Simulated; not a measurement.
# CH3BFN: reading failed and doubtful runs

Aim: try 3 inputs for CH3BFN as typed, read how each ends, and find what has to change.

Computed with an electronic-structure code, Gaussian basis. Level: the settings change from run to run.

## Step 1: The molecule

The geometry comes from an earlier relaxation with PBE0-D4 in a triple-zeta def2 set; it is a stationary point, not always the lowest conformer.

SMILES `BC(=N)F`, 7 atoms, charge 0, spin multiplicity 1.

Atoms are counted from 1 here; the program's logs count them from 0.

Bond lengths: B1–C2 1.561 Å, B1–H5 1.191 Å, B1–H6 1.192 Å, C2–N3 1.256 Å, C2–F4 1.341 Å, N3–H7 1.018 Å. Angles: C2–B1–H5 119.8°, C2–B1–H6 118.6°, H5–B1–H6 121.5°, B1–C2–N3 126.3°, B1–C2–F4 116.4°, N3–C2–F4 117.0°, C2–N3–H7 110.2°.

Coordinates:

```xyz
7
CH3BFN
B    -0.3505    0.8653   -0.2517
C     0.5714   -0.3557    0.0563
N     0.1977   -1.4876    0.4520
F     1.8643   -0.2237   -0.2743
H    -0.1706    1.5087   -1.2376
H    -1.2720    1.0808    0.4731
H    -0.7791   -1.4558    0.7365
```

## Step 2: Attempt 1

File in.yaml:

```yaml
crystal:
  periodic: [false, false, false]
  atoms:
    - {symbol: B, position_ang: [-0.350509, 0.865253, -0.251705]}
    - {symbol: C, position_ang: [0.571412, -0.355680, 0.056298]}
    - {symbol: N, position_ang: [0.197723, -1.487555, 0.451992]}
    - {symbol: F, position_ang: [1.864262, -0.223689, -0.274286]}
    - {symbol: H, position_ang: [-0.170632, 1.508697, -1.237620]}
    - {symbol: H, position_ang: [-1.271996, 1.080788, 0.473142]}
    - {symbol: H, position_ang: [-0.779062, -1.455815, 0.736480]}
basis:
  gaussian: {orbitals: def2-TZVPP, nuclear_model: gaussian}
hamiltonian: {xc: {name: HF}}
correlation: {active_space: {window: {electrons: 3, orbitals: 2}}}
output: {forces: true}
```

Command:

```
dft run in.yaml --threads 2 --pin off --events-out ev --progress --plain --max-ram 4352MiB
```

Log:

```text
Functional definition: HF
  name "HF"
  cite "Fock, Z. Phys. 61, 126 (1930) doi:10.1007/BF01340294"
  parent pbe
  exchange = exact_x
  correlation = 0
1021 factors; integrals over basis functions are off by at most 1.0e-3 eV
mean field evaluation 1: about -5935.7209 eV, gradient 3.5e1 eV
mean field evaluation 2: about -5935.7254 eV, gradient 3.5e1 eV
mean field evaluation 4: about -5938.4652 eV, gradient 3.8e0 eV
mean field evaluation 8: about -5938.5319 eV, gradient 2.4e-1 eV
mean field -5938.53241081 eV, -218.2370408153 hartree, gradient 4.8e-6 eV, S^2 0.000000; 0 other end points of the search recorded, 0 dependent functions left out
reference -5938.53241081 eV, -218.2370408153 hartree; 15, 15 occupied and 151, 151 virtual orbitals, 1021 factors
Error: 3 electrons in 2 orbitals form no window around the highest filled level of the reference
```

Run time: 1.2 s. Hardware: 2 threads of Arm Neoverse V1, shared host.

Diagnosis: It ended in an error. The active space doesn't fit the electrons. To mend it, choose a window whose electrons and orbitals fit the reference.

## Step 3: Attempt 2

File in.yaml:

```yaml
crystal:
  periodic: [false, false, false]
  atoms:
    - {symbol: B, position_ang: [-0.366324, 0.902543, -0.215292]}
    - {symbol: C, position_ang: [0.633210, -0.348944, 0.075633]}
    - {symbol: N, position_ang: [0.151036, -1.517964, 0.428636]}
    - {symbol: F, position_ang: [1.856264, -0.229132, -0.214557]}
    - {symbol: H, position_ang: [-0.174029, 1.510532, -1.229049]}
    - {symbol: H, position_ang: [-1.287236, 1.034753, 0.478149]}
    - {symbol: H, position_ang: [-0.781450, -1.457016, 0.761854]}
basis:
  gaussian: {orbitals: def2-SVP, point_charges: [{charge: 2.00, position_ang: [6.127, -0.739, -0.927]}]}
total_charge: -1
magnetization: {spin_polarized: true, initial_magnetization: 1}
hamiltonian: {xc: {name: HF}}
correlation: {method: mp2, frozen_orbitals: {B: 9}}
scf: {lower_state_search: full}
output: {forces: true}
```

Launched as before.

Log:

```text
Functional definition: HF
  name "HF"
  cite "Fock, Z. Phys. 61, 126 (1930) doi:10.1007/BF01340294"
  parent pbe
  exchange = exact_x
  correlation = 0
Error: "frozen_orbitals" has no count for C
```

It took 0.05 s on 2 threads of Arm Neoverse V1, shared host.

Diagnosis: Refused before any calculation. Frozen orbitals are typed for one element alone, and the program wants a count for each. It also asks for charge -1 and multiplicity 2, another species or state than the molecule above. Its coordinates are also moved off the relaxed structure. To mend it, leave frozen_orbitals out, or give every element a count that its core really has, and remove the point charge, and set charge and spin to those of the species named.

## Step 4: Attempt 3

File in.yaml:

```yaml
crystal:
  periodic: [false, false, false]
  atoms:
    - {symbol: B, position_ang: [-0.771120, 1.903556, -0.553750]}
    - {symbol: C, position_ang: [1.257107, -0.782496, 0.123855]}
    - {symbol: N, position_ang: [0.434991, -3.272622, 0.994381]}
    - {symbol: F, position_ang: [4.101377, -0.492115, -0.603428]}
    - {symbol: H, position_ang: [-0.375390, 3.319134, -2.722764]}
    - {symbol: H, position_ang: [-2.798391, 2.377734, 1.040913]}
    - {symbol: H, position_ang: [-1.713937, -3.202792, 1.620255]}
basis:
  gaussian: {orbitals: cc-pVTZ, final_grid: {core_spheres: 8, valence_spheres: 7, degree: 23}}
hamiltonian: {xc: {name: B2PLYP}}
```

Same command.

Log (excerpt; [...] marks lines left out):

```text
Functional definition: B2PLYP
  name "B2PLYP"
  cite "Grimme, J. Chem. Phys. 124, 034108 (2006) doi:10.1063/1.2148954"
  cite "Becke, Phys. Rev. A 38, 3098 (1988) doi:10.1103/PhysRevA.38.3098"
  cite "Lee, Yang & Parr, Phys. Rev. B 37, 785 (1988) doi:10.1103/PhysRevB.37.785"
[...]
916 factors; integrals over basis functions are off by at most 1.2e-3 eV
[...]
mean field -5925.93289429 eV, -217.7740171235 hartree, gradient 2.9e-6 eV, S^2 0.000000; 8 other end points of the search recorded, 0 dependent functions left out; unrestricted orbitals would lower it
4 core orbitals not correlated: weight in the atoms' cores, before any rotation towards them, 1.000 or more for the frozen orbitals, at most 0.000 for the correlated occupied ones
reference -5925.93313133 eV, -217.7740258346 hartree; 11, 11 occupied and 147, 147 virtual orbitals, 916 factors
second order -31.33849987 eV of doubles, -0.00000000 eV of singles
Total energy: -5934.39452630 eV, -218.0849763643 hartree
```

Run time: 12 s. Hardware: 2 threads of Arm Neoverse V1, shared host.

**Diagnosis.** The run converged, but a converged run isn't a right one. The geometry is stretched to more than twice its size. The shortest distance is 2.24 Å (N3–H7), against 1.02 Å in the relaxed molecule. Its energy is no property of the relaxed molecule. Fix: use the relaxed coordinates.

## Step 5: Summary

| attempt | level | ended | cause | time |
| --- | --- | --- | --- | --- |
| 1 | HF/def2-TZVPP | stopped by an error | the active space doesn't fit the electrons | 1.2 s |
| 2 | MP2/def2-SVP | refused | frozen orbitals are typed for one element alone, and the program wants a count for each | 0.05 s |
| 3 | B2PLYP/cc-pVTZ | converged | the geometry is stretched to more than twice its size | 12 s |

In words: 1 stopped by an error, 1 refused, 1 converged. A refusal costs next to no computing time. The dangerous case is the input that converges on a wrong geometry, charge, spin, basis or grid: often only a look at the input shows it.
